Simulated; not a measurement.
# CO2: a point defect seen from the nuclei (Hf on a C site), part 4 of 4

How do the nuclei near a point defect see it? The defect is Hf on a C site in CO2 (cell charge 0), first unrelaxed. The cell is a supercell built from a computed entry of the Materials Project. Planned: a single point, then a relaxation, then a check of chi_scale with xc, then r2SCAN.

DFT, PBE, plane-wave PAW, default files, scalar-relativistic, as far as a step names no other. The steps go on from the part before.

**5. R2SCAN at the relaxed positions**

Contents of input.yaml:

```yaml
crystal:
  lattice:
    - [-4.8917483997, -2.8242522554, 8.1036539934]
    - [4.8917483997, -2.8242522554, 8.1036539934]
    - [0.0, 5.6485045107, 8.1036539934]
  atoms:
    - { symbol: Hf, position: [0.0, 0.0, 0.0] }
    - { symbol: C, position: [0.5, 0.5, 0.5] }
    - { symbol: C, position: [0.2619623814, 0.2619623814, 0.2619623814] }
    - { symbol: C, position: [0.7380376186, 0.7380376186, 0.7380376186] }
    - { symbol: C, position: [0.1151043057, 0.8794049943, 0.6341327559] }
    - { symbol: C, position: [0.6623132764, 0.3555432592, 0.1001044809] }
    - { symbol: C, position: [0.8794049943, 0.6341327559, 0.1151043057] }
    - { symbol: C, position: [0.3555432592, 0.1001044809, 0.6623132764] }
    - { symbol: C, position: [0.6341327559, 0.1151043057, 0.8794049943] }
    - { symbol: C, position: [0.1001044809, 0.6623132764, 0.3555432592] }
    - { symbol: C, position: [0.8998955191, 0.3376867236, 0.6444567408] }
    - { symbol: C, position: [0.3658672441, 0.8848956943, 0.1205950057] }
    - { symbol: C, position: [0.3376867236, 0.6444567408, 0.8998955191] }
    - { symbol: C, position: [0.8848956943, 0.1205950057, 0.3658672441] }
    - { symbol: C, position: [0.6444567408, 0.8998955191, 0.3376867236] }
    - { symbol: C, position: [0.1205950057, 0.3658672441, 0.8848956943] }
    - { symbol: O, position: [0.4519283049, 0.4519283049, 0.4519283049] }
    - { symbol: O, position: [0.9218580618, 0.9218580618, 0.9218580618] }
    - { symbol: O, position: [0.2142199013, 0.2142199013, 0.2142199013] }
    - { symbol: O, position: [0.6895946447, 0.6895946447, 0.6895946447] }
    - { symbol: O, position: [0.0781419382, 0.0781419382, 0.0781419382] }
    - { symbol: O, position: [0.5480716951, 0.5480716951, 0.5480716951] }
    - { symbol: O, position: [0.3104053553, 0.3104053553, 0.3104053553] }
    - { symbol: O, position: [0.7857800987, 0.7857800987, 0.7857800987] }
    - { symbol: O, position: [0.0903858774, 0.0235002445, 0.5681181021] }
    - { symbol: O, position: [0.597338018, 0.4965159646, 0.0845526225] }
    - { symbol: O, position: [0.0235002445, 0.5681181021, 0.0903858774] }
    - { symbol: O, position: [0.4965159646, 0.0845526225, 0.597338018] }
    - { symbol: O, position: [0.5681181021, 0.0903858774, 0.0235002445] }
    - { symbol: O, position: [0.0845526225, 0.597338018, 0.4965159646] }
    - { symbol: O, position: [0.3161386375, 0.8458418135, 0.2663653532] }
    - { symbol: O, position: [0.8835175048, 0.2760789694, 0.7873989116] }
    - { symbol: O, position: [0.8458418135, 0.2663653532, 0.3161386375] }
    - { symbol: O, position: [0.2760789694, 0.7873989116, 0.8835175048] }
    - { symbol: O, position: [0.2663653532, 0.3161386375, 0.8458418135] }
    - { symbol: O, position: [0.7873989116, 0.8835175048, 0.2760789694] }
    - { symbol: O, position: [0.402661982, 0.5034840354, 0.9154473775] }
    - { symbol: O, position: [0.9096141226, 0.9764997555, 0.4318818979] }
    - { symbol: O, position: [0.5034840354, 0.9154473775, 0.402661982] }
    - { symbol: O, position: [0.9764997555, 0.4318818979, 0.9096141226] }
    - { symbol: O, position: [0.9154473775, 0.402661982, 0.5034840354] }
    - { symbol: O, position: [0.4318818979, 0.9096141226, 0.9764997555] }
    - { symbol: O, position: [0.1164824952, 0.7239210306, 0.2126010884] }
    - { symbol: O, position: [0.6838613625, 0.1541581865, 0.7336346468] }
    - { symbol: O, position: [0.7239210306, 0.2126010884, 0.1164824952] }
    - { symbol: O, position: [0.1541581865, 0.7336346468, 0.6838613625] }
    - { symbol: O, position: [0.2126010884, 0.1164824952, 0.7239210306] }
    - { symbol: O, position: [0.7336346468, 0.6838613625, 0.1541581865] }
kpoints:
  mp_grid: { grid: [3, 3, 3] }
scf:
  occupations: { method: fermi_dirac, width: 0.01 }
hamiltonian:
  xc: r2scan
  pseudopotentials: { kind: paw }
output:
  forces: true
  stress: true
  populations: true
  efg:
    quadrupole_moments_barn: { Hf: 3.365, O: -0.02558 }
    contact_densities: true
```

Started as:

```sh
$ dft run input.yaml --threads 1 --pin off --max-ram 3072MiB --backend cpu --events-out ev --progress --plain --runs-dir out
```

Output:

```text
Warning: RAYON_NUM_THREADS=1 ignored (pool sized by the plan → 1); use --threads N
Hf: output.efg is read without spin–orbit coupling, which moves field gradients at and beside such atoms by some per cent and up to a factor of two; PAW files take it under magnetization.noncollinear and magnetization.spin_orbit
[... 2 set-up lines as earlier in the session ...]
Pseudopotential: Hf, paw, valence charge 26, recommended cutoff 500 eV (meta_gga), Hf.paw
Pseudopotential: C, paw, valence charge 4, recommended cutoff 500 eV (meta_gga), C.paw
Pseudopotential: O, paw, valence charge 6, recommended cutoff 500 eV (meta_gga), O.paw
Functional definition: r2SCAN
  parameter k0 = 0.174
  parameter k1 = 0.065
  parameter a1 = 4.9479
  exchange = r2scan_x(k0 = k0, k1 = k1, a1 = a1)
  correlation = r2scan_c
Crystal: 48 atoms, lattice volume = 671.738 Å³
Basis set: ecut = 500 eV, 17009 PW (Γ), exchange–correlation on 300×300×300 points (64 copies of the dense FFT grid, shifted against one another)
Bands: 187, of which v1, the nominal top of the filled ones, is band 139 counted from 1 (138 counted from 0)
[... 2 set-up lines as earlier in the session ...]
k-points: 6 of 27
[... 4 set-up lines as earlier in the session ...]
PAW frozen core: Hf, regenerated for the run's functional (the file was generated under x = pbe(κ = 0.804, μ = 0.2195149727645171), c = pbe(β = 0.06672455060314922))
PAW frozen core: C, regenerated for the run's functional (the file was generated under x = pbe(κ = 0.804, μ = 0.2195149727645171), c = pbe(β = 0.06672455060314922))
PAW frozen core: O, regenerated for the run's functional (the file was generated under x = pbe(κ = 0.804, μ = 0.2195149727645171), c = pbe(β = 0.06672455060314922))
PAW one-centre angular grid: Hf, 974 points (default); XC on 160 Gauss nodes
PAW one-centre angular grid: C, 302 points (default); XC on 239 of its mesh's 2573 points in the sphere
PAW one-centre angular grid: O, 302 points (default); XC on 160 Gauss nodes
[... 2 set-up lines as earlier in the session ...]
Functional: x = r2scan, c = r2scan; τ floored in thin density (d = 2e-4 eV/Å³)
SCF iter   1: F=—  HF=-37683.889922 eV  |F-HF|=—  |Δ(HF+E_count)|=         —  Δρ=1.56e-2  dr2=2.12e0  dr2_τ=7.41e0  ethr=1.77e-3  ⟨swp⟩=5.8  Hψ=4637  notcnv=0  defer=51
preconditioner: auto → Resta (q_TF=auto, 2.355 Å⁻¹)  ε∞=3.0  [insulator: Δε(μ)=3.666 eV  Ē_g=16.634 eV  σ=0.010 eV  W_gap=1.00  n_scr=156 (ndim 8)  ℏωp=23.5 eV  f_vac=0.169  D(μ)=0.00/eV (n_scr^D=0)  ε∞_Penn≈3.0]
SCF iter   2: F=—  HF=-37683.764883 eV  |F-HF|=—  |Δ(HF+E_count)|=   1.25e-1  Δρ=8.62e-3  dr2=3.04e-1  dr2_τ=9.81e-2  ethr=7.63e-4  ⟨swp⟩=2.0  Hψ=1960  notcnv=0  defer=254
SCF iter   3: F=—  HF=-37683.692177 eV  |F-HF|=—  |Δ(HF+E_count)|=   7.27e-2  Δρ=3.23e-3  dr2=9.18e-2  dr2_τ=6.30e-3  ethr=1.09e-4  ⟨swp⟩=2.0  Hψ=1960  notcnv=0  defer=254
[... 5 lines left out ...]
SCF iter   9: F=—  HF=-37683.660192 eV  |F-HF|=—  |Δ(HF+E_count)|=   1.13e-6  Δρ=1.46e-5  dr2=1.22e-6  dr2_τ=1.61e-7  ethr=2.00e-9  ⟨swp⟩=2.0  Hψ=1702  notcnv=0  defer=254
SCF iter  10: F=—  HF=-37683.660192 eV  |F-HF|=—  |Δ(HF+E_count)|=   1.02e-8  Δρ=5.68e-6  dr2=2.03e-7  dr2_τ=2.52e-8  ethr=4.38e-10  ⟨swp⟩=2.0  Hψ=1690  notcnv=0  defer=254
SCF iter  11: F=-37683.660192 eV  HF=-37683.660192 eV  |F-HF|=7.87e-9  |Δ(HF+E_count)|=   8.14e-8  Δρ=2.10e-6  dr2=2.62e-8  dr2_τ=3.42e-9  ethr=3.60e-11  ⟨swp⟩=12.0  Hψ=6056  notcnv=0
SCF 1 converged in 11 iterations: F = -37683.660192 eV  dr2 = 2.62e-8
SCF converged after 11 iterations
Free energy (F): -37683.660192 eV
Harris-Foulkes:  -37683.660192 eV  (|F-HF|=7.87e-9)
Internal energy: -37683.660192 eV  (E = F + TS)
E sigma→0 (E₀):  -37683.660192 eV
Fermi energy:    3.983386 eV
--- Per-component energies (eV) ---
[... 16 lines left out ...]
--- Forces (eV/Å), atoms counted from 1 ---
  atom   1  Hf    -0.00000000     0.00000000    -0.00000000
  atom   2  C     -0.00000000     0.00000000    -0.00000000
  atom   3  C      0.00000000     0.00000000    -0.11791980
  atom   4  C     -0.00000000    -0.00000000     0.11791980
  atom   5  C     -0.07184910    -0.12095813    -0.04825615
  atom   6  C      0.09674633    -0.04140647     0.03384676
[... 42 lines left out ...]
  max |Σ_I F_I| component: 3.89e-16 eV/Å
--- Stress (GPa, compression-positive) ---
       -2.677628       0.000000       0.000000
       -0.000000      -2.677628      -0.000000
        0.000000      -0.000000      -2.358005
  P = ⅓ Tr σ = -2.5711 GPa (-25.711 kbar)
--- PAW observables at the nuclei: V_zz in 10²¹ V/m², potentials from the cell's mean, atoms counted from 1 ---
  atom   1  Hf V_zz =  -170.305454   η = 0.0000   by run symmetry: allowed   C_q = -13856.9608 MHz
            electrostatic potential = -14166.823602 V   contact ρ = 7524912.873849 e/Å³
  atom   2  C  V_zz =    -3.534734   η = 0.0000   by run symmetry: allowed
            electrostatic potential = -405.020587 V   contact ρ = 866.933024 e/Å³
  atom   3  C  V_zz =    -3.512383   η = 0.0000   by run symmetry: allowed
            electrostatic potential = -404.913675 V   contact ρ = 866.971822 e/Å³
  atom   4  C  V_zz =    -3.512383   η = 0.0000   by run symmetry: allowed
            electrostatic potential = -404.913675 V   contact ρ = 866.971822 e/Å³
  atom   5  C  V_zz =    -3.630858   η = 0.0125   by run symmetry: allowed
            electrostatic potential = -405.203894 V   contact ρ = 866.898194 e/Å³
  atom   6  C  V_zz =    -3.451184   η = 0.0714   by run symmetry: allowed
            electrostatic potential = -403.869459 V   contact ρ = 866.813051 e/Å³
  atom   7  C  V_zz =    -3.630858   η = 0.0125   by run symmetry: allowed
            electrostatic potential = -405.203894 V   contact ρ = 866.898194 e/Å³
  atom   8  C  V_zz =    -3.451184   η = 0.0714   by run symmetry: allowed
            electrostatic potential = -403.869459 V   contact ρ = 866.813051 e/Å³
  atom   9  C  V_zz =    -3.630858   η = 0.0125   by run symmetry: allowed
            electrostatic potential = -405.203894 V   contact ρ = 866.898194 e/Å³
  atom  10  C  V_zz =    -3.451184   η = 0.0714   by run symmetry: allowed
            electrostatic potential = -403.869459 V   contact ρ = 866.813051 e/Å³
  atom  11  C  V_zz =    -3.451184   η = 0.0714   by run symmetry: allowed
            electrostatic potential = -403.869459 V   contact ρ = 866.813051 e/Å³
  atom  12  C  V_zz =    -3.630858   η = 0.0125   by run symmetry: allowed
            electrostatic potential = -405.203894 V   contact ρ = 866.898194 e/Å³
  atom  13  C  V_zz =    -3.451184   η = 0.0714   by run symmetry: allowed
            electrostatic potential = -403.869459 V   contact ρ = 866.813051 e/Å³
  atom  14  C  V_zz =    -3.630858   η = 0.0125   by run symmetry: allowed
            electrostatic potential = -405.203894 V   contact ρ = 866.898194 e/Å³
  atom  15  C  V_zz =    -3.451184   η = 0.0714   by run symmetry: allowed
            electrostatic potential = -403.869459 V   contact ρ = 866.813051 e/Å³
  atom  16  C  V_zz =    -3.630858   η = 0.0125   by run symmetry: allowed
            electrostatic potential = -405.203894 V   contact ρ = 866.898194 e/Å³
  atom  17  O  V_zz =    +7.769910   η = 0.0000   by run symmetry: allowed   C_q = -4.8059 MHz
            electrostatic potential = -614.856545 V   contact ρ = 2154.530351 e/Å³
  atom  18  O  V_zz =    -7.411381   η = 0.0000   by run symmetry: allowed   C_q = +4.5841 MHz
            electrostatic potential = -619.445683 V   contact ρ = 2153.961799 e/Å³
  atom  19  O  V_zz =    +6.673123   η = 0.0000   by run symmetry: allowed   C_q = -4.1275 MHz
            electrostatic potential = -614.855497 V   contact ρ = 2155.401973 e/Å³
  atom  20  O  V_zz =    +8.516401   η = 0.0000   by run symmetry: allowed   C_q = -5.2676 MHz
            electrostatic potential = -614.557119 V   contact ρ = 2154.167650 e/Å³
  atom  21  O  V_zz =    -7.411381   η = 0.0000   by run symmetry: allowed   C_q = +4.5841 MHz
            electrostatic potential = -619.445683 V   contact ρ = 2153.961799 e/Å³
  atom  22  O  V_zz =    +7.769910   η = 0.0000   by run symmetry: allowed   C_q = -4.8059 MHz
            electrostatic potential = -614.856545 V   contact ρ = 2154.530351 e/Å³
  atom  23  O  V_zz =    +8.516401   η = 0.0000   by run symmetry: allowed   C_q = -5.2676 MHz
            electrostatic potential = -614.557119 V   contact ρ = 2154.167650 e/Å³
  atom  24  O  V_zz =    +6.673123   η = 0.0000   by run symmetry: allowed   C_q = -4.1275 MHz
            electrostatic potential = -614.855497 V   contact ρ = 2155.401973 e/Å³
  atom  25  O  V_zz =    +8.280049   η = 0.2492   by run symmetry: allowed   C_q = -5.1214 MHz
            electrostatic potential = -615.198266 V   contact ρ = 2154.232275 e/Å³
  atom  26  O  V_zz =    +6.681359   η = 0.1245   by run symmetry: allowed   C_q = -4.1326 MHz
            electrostatic potential = -613.896887 V   contact ρ = 2155.125016 e/Å³
  atom  27  O  V_zz =    +8.280049   η = 0.2492   by run symmetry: allowed   C_q = -5.1214 MHz
            electrostatic potential = -615.198266 V   contact ρ = 2154.232275 e/Å³
  atom  28  O  V_zz =    +6.681359   η = 0.1245   by run symmetry: allowed   C_q = -4.1326 MHz
            electrostatic potential = -613.896887 V   contact ρ = 2155.125016 e/Å³
  atom  29  O  V_zz =    +8.280049   η = 0.2492   by run symmetry: allowed   C_q = -5.1214 MHz
            electrostatic potential = -615.198266 V   contact ρ = 2154.232275 e/Å³
  atom  30  O  V_zz =    +6.681359   η = 0.1245   by run symmetry: allowed   C_q = -4.1326 MHz
            electrostatic potential = -613.896887 V   contact ρ = 2155.125016 e/Å³
  atom  31  O  V_zz =    +7.843839   η = 0.2322   by run symmetry: allowed   C_q = -4.8516 MHz
            electrostatic potential = -615.189910 V   contact ρ = 2154.458995 e/Å³
  atom  32  O  V_zz =    +9.733002   η = 0.0861   by run symmetry: allowed   C_q = -6.0201 MHz
            electrostatic potential = -613.589125 V   contact ρ = 2153.185799 e/Å³
  atom  33  O  V_zz =    +7.843839   η = 0.2322   by run symmetry: allowed   C_q = -4.8516 MHz
            electrostatic potential = -615.189910 V   contact ρ = 2154.458995 e/Å³
  atom  34  O  V_zz =    +9.733002   η = 0.0861   by run symmetry: allowed   C_q = -6.0201 MHz
            electrostatic potential = -613.589125 V   contact ρ = 2153.185799 e/Å³
  atom  35  O  V_zz =    +7.843839   η = 0.2322   by run symmetry: allowed   C_q = -4.8516 MHz
            electrostatic potential = -615.189910 V   contact ρ = 2154.458995 e/Å³
  atom  36  O  V_zz =    +9.733002   η = 0.0861   by run symmetry: allowed   C_q = -6.0201 MHz
            electrostatic potential = -613.589125 V   contact ρ = 2153.185799 e/Å³
  atom  37  O  V_zz =    +6.681359   η = 0.1245   by run symmetry: allowed   C_q = -4.1326 MHz
            electrostatic potential = -613.896887 V   contact ρ = 2155.125016 e/Å³
  atom  38  O  V_zz =    +8.280049   η = 0.2492   by run symmetry: allowed   C_q = -5.1214 MHz
            electrostatic potential = -615.198266 V   contact ρ = 2154.232275 e/Å³
  atom  39  O  V_zz =    +6.681359   η = 0.1245   by run symmetry: allowed   C_q = -4.1326 MHz
            electrostatic potential = -613.896887 V   contact ρ = 2155.125016 e/Å³
  atom  40  O  V_zz =    +8.280049   η = 0.2492   by run symmetry: allowed   C_q = -5.1214 MHz
            electrostatic potential = -615.198266 V   contact ρ = 2154.232275 e/Å³
  atom  41  O  V_zz =    +6.681359   η = 0.1245   by run symmetry: allowed   C_q = -4.1326 MHz
            electrostatic potential = -613.896887 V   contact ρ = 2155.125016 e/Å³
  atom  42  O  V_zz =    +8.280049   η = 0.2492   by run symmetry: allowed   C_q = -5.1214 MHz
            electrostatic potential = -615.198266 V   contact ρ = 2154.232275 e/Å³
  atom  43  O  V_zz =    +9.733002   η = 0.0861   by run symmetry: allowed   C_q = -6.0201 MHz
            electrostatic potential = -613.589125 V   contact ρ = 2153.185799 e/Å³
  atom  44  O  V_zz =    +7.843839   η = 0.2322   by run symmetry: allowed   C_q = -4.8516 MHz
            electrostatic potential = -615.189910 V   contact ρ = 2154.458995 e/Å³
  atom  45  O  V_zz =    +9.733002   η = 0.0861   by run symmetry: allowed   C_q = -6.0201 MHz
            electrostatic potential = -613.589125 V   contact ρ = 2153.185799 e/Å³
  atom  46  O  V_zz =    +7.843839   η = 0.2322   by run symmetry: allowed   C_q = -4.8516 MHz
            electrostatic potential = -615.189910 V   contact ρ = 2154.458995 e/Å³
  atom  47  O  V_zz =    +9.733002   η = 0.0861   by run symmetry: allowed   C_q = -6.0201 MHz
            electrostatic potential = -613.589125 V   contact ρ = 2153.185799 e/Å³
  atom  48  O  V_zz =    +7.843839   η = 0.2322   by run symmetry: allowed   C_q = -4.8516 MHz
            electrostatic potential = -615.189910 V   contact ρ = 2154.458995 e/Å³
--- Band table (eV; the first three rows and the last of 6) ---
[... 4 lines left out ...]
--- Löwdin populations: 48 sites ---
  site symbol       q [e]
[... 48 lines left out ...]
  spilling = 0.012498 (of n_electrons = 278.000000)
```

Wall time 4 min (1 thread of Arm Neoverse V1, shared host); peak memory 2.8 GiB.

At the end: gap on the mesh 2.54 eV, largest force 0.928 eV/Å, pressure -2.6 GPa.

Beside the values of step 3 (V_zz in 10²¹ V/m²):

```tsv
site	atoms	V_zz, PBE relaxed	V_zz, r2SCAN	η, PBE relaxed	η, r2SCAN
Hf	1	-169.3	-170.3	0.00	0.00
O18	18, 21	-7.45	-7.41	0.00	0.00
O32	32, 34, 36, …	9.19	9.73	0.09	0.09
C6	6, 8, 10, …	-2.82	-3.45	0.09	0.07
O25	25, 27, 29, …	7.69	8.28	0.25	0.25
C5	5, 7, 9, …	-3.00	-3.63	0.01	0.01
O31	31, 33, 35, …	7.26	7.84	0.24	0.23
O26	26, 28, 30, …	6.10	6.68	0.14	0.12
O19	19, 24	6.09	6.67	0.00	0.00
O20	20, 23	7.97	8.52	0.00	0.00
C3	3, 4	-2.89	-3.51	0.00	0.00
O17	17, 22	7.20	7.77	0.00	0.00
C2	2	-2.91	-3.53	0.00	0.00
```

The sizes of the gradients above 0.15 moved by 8 % in the median, 22 % at the site that moves most (small gradients counted from 0.15; C6, -2.82 to -3.45). The cutoff follows the datasets, from 420 to 500 eV.

**6. From gradients to spectra (values of step 3)**

¹⁷O (I = 5/2, Q = -25.58 mb) at 11.7 T, Larmor frequency 67.6 MHz. Second-order quadrupolar shifts of the central transition; chemical shifts are not computed, so all sites share one zero.

```tsv
site	count	C_Q (MHz)	η	ν_Q (MHz)	δ_QIS (ppm)
O18	2	4.61	0.00	0.691	-27.9
O32	6	-5.68	0.09	0.852	-42.6
O25	6	-4.75	0.25	0.713	-30.3
O31	6	-4.49	0.24	0.674	-27.0
O26	6	-3.78	0.14	0.566	-18.9
O19	2	-3.77	0.00	0.565	-18.7
```

¹⁷O central transition, static powder:

kHz, intensity and a bar:
```
    -11.3          0 
    -10.6          5 ##
     -9.8         16 #####
     -9.0         22 #######
     -8.2         28 ########
     -7.4         33 ##########
     -6.7         45 #############
     -5.9         58 #################
     -5.1         67 ####################
     -4.3         99 ##############################
     -3.5        100 ##############################
     -2.8         79 ########################
     -2.0         71 #####################
     -1.2         68 ####################
     -0.4         66 ####################
      0.4         56 #################
      1.1         61 ##################
      1.9         86 ##########################
      2.7         75 #######################
      3.5         53 ################
      4.3         24 #######
      5.1         21 ######
      5.8          6 ##
      6.6          0
```

**7. Summary of results**

This closing draws on all 4 parts.

```
                                                                                            quantity                                                                                                                                          value
                                                                                      state (step 3)                                                                            gap on the mesh 2.07 eV, largest force 0.009 eV/Å, pressure 1.6 GPa
                                                                    V_zz by site, step 3 (10²¹ V/m²)                                                            Hf -169.3, O18 -7.45, O32 9.19, C6 -2.82, O25 7.69, C5 -3.00, O31 7.26, O26 6.10, …
                                                                         largest C_Q in size, step 3                                                                                                                         13779 MHz, ¹⁷⁷Hf at Hf
                                                                step 3 (ions relaxed) against step 2  8 % in the median, 66 % at the site that moves most (small gradients counted from 0.15; O18, 21.6 to -7.45), with a change of sign at Hf, O18
step 4 (scf.initial_density.chi_scale = 0.0, hamiltonian.xc = lda) against step 2, before relaxation                                      8 % in the median, 9 % at the site that moves most (small gradients counted from 0.15; O26, 6.99 to 6.38)
                                                                      step 5 (r2SCAN) against step 3                                    8 % in the median, 22 % at the site that moves most (small gradients counted from 0.15; C6, -2.82 to -3.45)
```

**Reading.** Site Hf (2 O at 1.90 Å, angle 180°; also 6 O at 2.57 Å) carries the largest gradient. The runs allow no spin. The relaxation kept the symmetry R-3, so a distorted place of lower energy may have been missed. Moves of at most 0.73 Å on relaxation changed gradients by up to 66 % in size at the worst site (8 % in the median) (gradients over 0.15 counted), so at some sites the starting positions were a poor guide. Going from PBE relaxed to r2SCAN moves the gradients by up to 22 % at the worst site (8 % in the median). At 11.7 T the ¹⁷O line of the largest coupling listed spans about 6.3 kHz under magic-angle spinning and 16 kHz static, from the quadrupolar part alone (no shift anisotropy). The defect repeats with the cell of 48 atoms, so it feels its images: sites between two images don't show the values beside a lone defect, and zeros or small values of η there can come from the images' arrangement. C and O carry a gradient in the pure host already, so the values there aren't the defect's effect alone. The relaxation keeps the site symmetry -3 of the start, so the impurity can't leave its site, and an angle of 180° at it is imposed, not found; a start off the site could end lower. The gap, too, lacks spin–orbit coupling.

The gaps are Kohn-Sham values of a semilocal functional, not quasiparticle or optical gaps. Such gaps usually fall short of the measured ones.
